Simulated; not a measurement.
**CH3Cl3NV: reading failed and doubtful runs**

4 inputs were typed for CH3Cl3NV. Each is run as it stands; the log then has to tell whether the result can be used.

Program: an electronic-structure code, Gaussian basis. Level of theory: the settings change from run to run. These are calculated values, not measurements.

### 1 The molecule

The geometry comes from an earlier relaxation with PBE0-D4 in a triple-zeta def2 set; it is a stationary point, not always the lowest conformer.

9 atoms, charge 0, spin multiplicity 1.

Atoms are counted from 1 here; the program's logs count them from 0.

Bond lengths: C1–N2 1.409 Å, C1–H7 1.095 Å, C1–H8 1.095 Å, C1–H9 1.095 Å, N2–V3 1.587 Å, V3–Cl4 2.149 Å, V3–Cl5 2.149 Å, V3–Cl6 2.149 Å. Angles: N2–C1–H7 109.9°, N2–C1–H8 109.9°, N2–C1–H9 109.9°, H7–C1–H8 109.1°, H7–C1–H9 109.1°, H8–C1–H9 109.1°, C1–N2–V3 179.9°, N2–V3–Cl4 106.3°, N2–V3–Cl5 106.3°, N2–V3–Cl6 106.3°, Cl4–V3–Cl5 112.5°, Cl4–V3–Cl6 112.5°, Cl5–V3–Cl6 112.5°.

### 2 Input 1

File in.yaml:

```yaml
crystal:
  periodic: [false, false, false]
  atoms:
    - {symbol: C, position_ang: [0.271310, -1.252042, 0.906850]}
    - {symbol: N, position_ang: [0.035132, -0.129441, 0.088776]}
    - {symbol: V, position_ang: [-0.229527, 1.135247, -0.833013]}
    - {symbol: Cl, position_ang: [-1.807728, 0.578909, -2.180636]}
    - {symbol: Cl, position_ang: [1.618822, 1.533902, -1.853254]}
    - {symbol: Cl, position_ang: [-0.800520, 2.732715, 0.485450]}
    - {symbol: H, position_ang: [1.307531, -1.585771, 0.790582]}
    - {symbol: H, position_ang: [-0.401238, -2.067818, 0.622547]}
    - {symbol: H, position_ang: [0.094818, -0.992001, 1.955597]}
basis:
  gaussian: {orbitals: def2-TZVPD}
total_charge: -1
magnetization: {spin_polarized: true, initial_magnetization: 1}
hamiltonian: {xc: {name: r2SCAN0}}
output: {forces: true}
```

Launch:

```console
> dft run in.yaml --threads 4 --pin off --events-out ev --progress --plain --max-ram 11315MiB
```

Log:

```text
Functional definition: r2SCAN0
  name "r2SCAN0"
  cite "Bursch, Neugebauer, Ehlert & Grimme, J. Chem. Phys. 156, 134105 (2022) doi:10.1063/5.0086040"
  cite "Furness, Kaplan, Ning, Perdew & Sun, J. Phys. Chem. Lett. 11, 8208 (2020) doi:10.1021/acs.jpclett.0c02405"
  cite "Furness, Kaplan, Ning, Perdew & Sun, J. Phys. Chem. Lett. 11, 9248 (2020) doi:10.1021/acs.jpclett.0c03077"
  parent r2scan
  parameter a = 0.25
  parameter k0 = 0.174
  parameter k1 = 0.065
  parameter a1 = 4.9479
  exchange = (1 - a)*r2scan_x(k0 = k0, k1 = k1, a1 = a1) + a*exact_x
  correlation = r2scan_c
1937 factors; their error is unknown
mean field evaluation 1: about -65828.6569 eV, gradient 3.8e1 eV
mean field evaluation 2: about -65753.2161 eV, gradient 1.6e2 eV
mean field evaluation 4: about -65833.8742 eV, gradient 1.2e1 eV
mean field evaluation 8: about -65834.4769 eV, gradient 2.8e-1 eV
mean field evaluation 16: about -65834.6829 eV, gradient 1.2e-2 eV
mean field evaluation 32: about -65834.6741 eV, gradient 1.4e0 eV
mean field evaluation 64: about -65834.6826 eV, gradient 2.3e-1 eV
Error: SIGTERM received: run cancelled behind 79 evaluations of the mean field
```

Run time: 8.4 min. Hardware: 4 threads of Intel Xeon Platinum 8375C at 2.90GHz, shared host.

Diagnosis: The job was cancelled at its limit on wall time, after 79 evaluations of the mean field. The size of the job: 9 atoms, 287 basis functions. Fix: allow more time or more cores. The input also asks for charge -1 and multiplicity 2, not those of the species named; set them back first.

### 3 Input 2

File in.yaml:

```yaml
crystal:
  periodic: [false, false, false]
  atoms:
    - {symbol: C, position_ang: [0.245838, -1.145684, 0.760630]}
    - {symbol: N, position_ang: [0.084705, -0.163105, 0.080097]}
    - {symbol: V, position_ang: [-0.281698, 1.143983, -0.824651]}
    - {symbol: Cl, position_ang: [-1.743997, 0.551005, -2.267660]}
    - {symbol: Cl, position_ang: [1.589313, 1.620008, -1.857252]}
    - {symbol: Cl, position_ang: [-0.793451, 2.700964, 0.436693]}
    - {symbol: H, position_ang: [1.334317, -1.637525, 0.806492]}
    - {symbol: H, position_ang: [-0.303672, -2.089426, 0.514778]}
    - {symbol: H, position_ang: [0.038067, -1.019686, 1.899843]}
basis:
  gaussian: {orbitals: pcseg-2}
total_charge: -1
magnetization: {spin_polarized: true, initial_magnetization: 1}
hamiltonian: {xc: {name: revPBE0}}
relax: {f_tol: 0.001, max_steps: 1}
output: {forces: true}
```

Same command.

Log:

```text
Functional definition: revPBE0
  name "revPBE0"
  cite "Zhang & Yang, Phys. Rev. Lett. 80, 890 (1998) doi:10.1103/PhysRevLett.80.890"
  cite "Adamo & Barone, J. Chem. Phys. 110, 6158 (1999) doi:10.1063/1.478522"
  cite "Perdew, Burke & Ernzerhof, Phys. Rev. Lett. 77, 3865 (1996) doi:10.1103/PhysRevLett.77.3865"
  parameter a = 0.25
  parameter kappa = 1.245
  parameter beta = 0.06672455060314922
  exchange = (1 - a)*pbe_x(kappa = kappa, mu = beta*pi^2/3) + a*exact_x
  correlation = pbe_c(beta = beta)
1830 factors; their error is unknown
mean field evaluation 1: about -65820.0762 eV, gradient 4.8e1 eV
mean field evaluation 2: about -65668.8818 eV, gradient 2.1e2 eV
mean field evaluation 4: about -65827.8598 eV, gradient 2.3e1 eV
mean field evaluation 8: about -65829.7567 eV, gradient 3.1e-1 eV
mean field evaluation 16: about -65830.0537 eV, gradient 2.6e-2 eV
mean field evaluation 32: about -65830.0542 eV, gradient 1.5e-5 eV
mean field -65830.05418587 eV, -2419.2098701173 hartree, gradient 7.4e-6 eV, S^2 0.781362; 6 other end points of the search recorded, 0 dependent functions left out
the calculation of the forces begins
reference -65830.05423069 eV, -2419.2098717646 hartree; 46, 45 occupied and 214, 215 virtual orbitals, 1830 factors
relax step   1: F+E_penalty+E_count = -65830.05418587 eV  Δ(F+E_penalty+E_count) = +0.000e0 eV  max|allowed force component| = 1.052e1 eV/Å  Δτ_max = 0.0000 Å  (163 SCF iters, accepted)
Error: geometry relaxation did not converge after 1 steps: max|allowed force component| = 1.05e1 eV/Å (threshold 1.0e-3). Raise `relax.max_steps` over both its present limit and 1, loosen `relax.f_tol`, or start from a geometry closer to equilibrium. Where this run's directory can be resumed (`checkpoint.write`), a resume goes on for up to `relax.max_steps` more
```

Run time: 72 s. Hardware: 4 threads of Intel Xeon Platinum 8375C at 2.90GHz, shared host; peak memory 2.1 GiB.

Diagnosis: It stopped unconverged. The relaxation is allowed too few steps for its threshold. The start was also shaken off the relaxed geometry, so there is far to go. It also asks for charge -1 and multiplicity 2, another species or state than the molecule above. To mend it, raise relax.max_steps, and set charge and spin to those of the species named.

### 4 Input 3

File in.yaml:

```yaml
crystal:
  periodic: [false, false, false]
  atoms:
    - {symbol: C, position_ang: [0.317294, -1.209744, 0.876943]}
    - {symbol: N, position_ang: [-0.021589, -0.082032, -0.030757]}
    - {symbol: V, position_ang: [-0.285968, 1.004204, -0.934781]}
    - {symbol: Cl, position_ang: [-1.629175, 0.515261, -2.150239]}
    - {symbol: Cl, position_ang: [1.415569, 1.588360, -1.829715]}
    - {symbol: Cl, position_ang: [-0.779340, 2.780222, 0.392139]}
    - {symbol: H, position_ang: [1.311944, -1.683261, 0.916630]}
    - {symbol: H, position_ang: [-0.298337, -1.899237, 0.561449]}
    - {symbol: H, position_ang: [0.082095, -0.885800, 1.994533]}
basis:
  gaussian: {orbitals: x2c-TZVPPall, final_grid: {core_spheres: 5, valence_spheres: 4, degree: 11}}
total_charge: 1
magnetization: {spin_polarized: true, initial_magnetization: 1}
hamiltonian: {xc: {name: RPBE}, dispersion: d3bjatm}
scf: {lower_state_search: full}
relax: {f_tol: 0.001, max_steps: 2}
output: {forces: true}
```

Same command.

Log:

```text
Functional definition: RPBE
  name "RPBE"
  cite "Hammer, Hansen & Nørskov, Phys. Rev. B 59, 7413 (1999) doi:10.1103/PhysRevB.59.7413"
  cite "Perdew, Burke & Ernzerhof, Phys. Rev. Lett. 77, 3865 (1996) doi:10.1103/PhysRevLett.77.3865"
  parameter kappa = 0.804
  parameter beta = 0.06672455060314922
  exchange = rpbe_x(kappa = kappa, mu = beta*pi^2/3)
  correlation = pbe_c(beta = beta)
1854 factors; their error is unknown
mean field evaluation 1: about -66005.1358 eV, gradient 1.6e2 eV
mean field evaluation 2: about -65306.2130 eV, gradient 3.1e2 eV
mean field evaluation 4: about -65833.1329 eV, gradient 2.9e2 eV
mean field evaluation 8: about -66079.9006 eV, gradient 2.3e1 eV
mean field evaluation 16: about -66083.3244 eV, gradient 6.8e0 eV
mean field evaluation 32: about -66083.6631 eV, gradient 1.2e-4 eV
mean field evaluation 64: about -66082.3902 eV, gradient 4.3e0 eV
mean field evaluation 96: about -66007.1785 eV, gradient 1.5e2 eV
mean field evaluation 128: about -66055.0710 eV, gradient 6.6e1 eV
mean field evaluation 160: about -66083.6569 eV, gradient 1.2e0 eV
mean field evaluation 192: about -65998.3263 eV, gradient 1.4e2 eV
mean field evaluation 224: about -65889.1673 eV, gradient 2.7e2 eV
mean field evaluation 256: about -65607.5208 eV, gradient 2.4e2 eV
Error: SIGTERM received: run cancelled behind 283 evaluations of the mean field
```

Wall time 91 s (4 threads of Intel Xeon Platinum 8375C at 2.90GHz, shared host).

What is wrong: The job was cancelled at its limit on wall time, after 283 evaluations of the mean field. What it printed up to there is unfinished. In the input, relax.max_steps is 2. The input also asks for charge 1 and multiplicity 2, not those of the species named; set them back first.

### 5 Input 4

File in.yaml:

```yaml
crystal:
  periodic: [false, false, false]
  atoms:
    - {symbol: C, position_ang: [0.214070, -1.472776, 1.006489]}
    - {symbol: N, position_ang: [0.128014, -0.154106, 0.231138]}
    - {symbol: V, position_ang: [-0.192763, 1.079749, -0.868853]}
    - {symbol: Cl, position_ang: [-1.774963, 0.627667, -2.132857]}
    - {symbol: Cl, position_ang: [1.478026, 1.697951, -1.935107]}
    - {symbol: Cl, position_ang: [-0.863058, 2.936438, 0.422638]}
    - {symbol: H, position_ang: [1.286531, -1.711235, 0.946444]}
    - {symbol: H, position_ang: [-0.328210, -2.088747, 0.642370]}
    - {symbol: H, position_ang: [0.001169, -1.001141, 1.966747]}
basis:
  gaussian: {orbitals: "6-31G*"}
magnetization: {spin_polarized: true, initial_magnetization: 0}
hamiltonian: {xc: {name: BLYP}, pseudopotentials: {relativity: scalar}}
relax: {f_tol: 0.0001, max_steps: 2}
output: {forces: true}
```

Launched as before.

Log:

```text
Functional definition: BLYP
  name "BLYP"
  cite "Becke, Phys. Rev. A 38, 3098 (1988) doi:10.1103/PhysRevA.38.3098"
  cite "Lee, Yang & Parr, Phys. Rev. B 37, 785 (1988) doi:10.1103/PhysRevB.37.785"
  parameter beta = 0.0042
  parameter a = 0.04918
  parameter b = 0.132
  parameter c = 0.2533
  parameter d = 0.349
  exchange = b88_x(beta = beta)
  correlation = lyp_c(a = a, b = b, c = c, d = d)
1586 factors; their error is unknown
mean field evaluation 1: about -66039.1358 eV, gradient 6.2e1 eV
mean field evaluation 2: about -65399.5159 eV, gradient 3.3e2 eV
mean field evaluation 4: about -66046.9349 eV, gradient 5.2e1 eV
mean field evaluation 8: about -66055.7766 eV, gradient 5.1e0 eV
mean field evaluation 16: about -66055.8488 eV, gradient 1.6e-2 eV
mean field -66055.84879663 eV, -2427.5076690137 hartree, gradient 2.7e-5 eV, S^2 0.000000; 1 other end points of the search recorded, 0 dependent functions left out
the calculation of the forces begins
reference -66055.84922493 eV, -2427.5076847534 hartree; 45, 45 occupied and 84, 84 virtual orbitals, 1586 factors
relax step   1: F+E_penalty+E_count = -66055.84879663 eV  Δ(F+E_penalty+E_count) = +0.000e0 eV  max|allowed force component| = 1.122e1 eV/Å  Δτ_max = 0.0000 Å  (51 SCF iters, accepted)
these checks for a lower state are left out or cut short: starts, cluster_reference, orbital_swaps, neighbouring_geometries, increment
1586 factors; their error is unknown
mean field evaluation 32: about -66057.5103 eV, gradient 2.1e-4 eV
mean field -66057.51033201 eV, -2427.5687293128 hartree, gradient 7.9e-6 eV, S^2 0.000000; 0 other end points of the search recorded, 0 dependent functions left out
the calculation of the forces begins
reference -66057.51075986 eV, -2427.5687450360 hartree; 45, 45 occupied and 84, 84 virtual orbitals, 1586 factors
relax step   2: F+E_penalty+E_count = -66057.51033201 eV  Δ(F+E_penalty+E_count) = -1.662e0 eV  max|allowed force component| = 3.197e0 eV/Å  Δτ_max = 0.1175 Å  (45 SCF iters, accepted)
Error: geometry relaxation did not converge after 2 steps: max|allowed force component| = 3.20e0 eV/Å (threshold 1.0e-4). Raise `relax.max_steps` over both its present limit and 2, loosen `relax.f_tol`, or start from a geometry closer to equilibrium. Where this run's directory can be resumed (`checkpoint.write`), a resume goes on for up to `relax.max_steps` more
```

It took 6.5 s on 4 threads of Intel Xeon Platinum 8375C at 2.90GHz, shared host; peak memory 0.29 GiB.

What is wrong: It stopped unconverged. The relaxation is allowed too few steps for its threshold. The start was also shaken off the relaxed geometry, so there is far to go. Fix: raise relax.max_steps.

### 6 Summary

| input | level | ended | cause | time |
| --- | --- | --- | --- | --- |
| 1 | r2SCAN0/def2-TZVPD | timeout | the time limit | 8.4 min |
| 2 | revPBE0/pcseg-2 | not converged | the relaxation is allowed too few steps for its threshold | 72 s |
| 3 | RPBE/x2c-TZVPPall | timeout | the time limit | 91 s |
| 4 | BLYP/6-31G* | not converged | the relaxation is allowed too few steps for its threshold | 6.5 s |

In words: 2 timeout, 2 not converged.
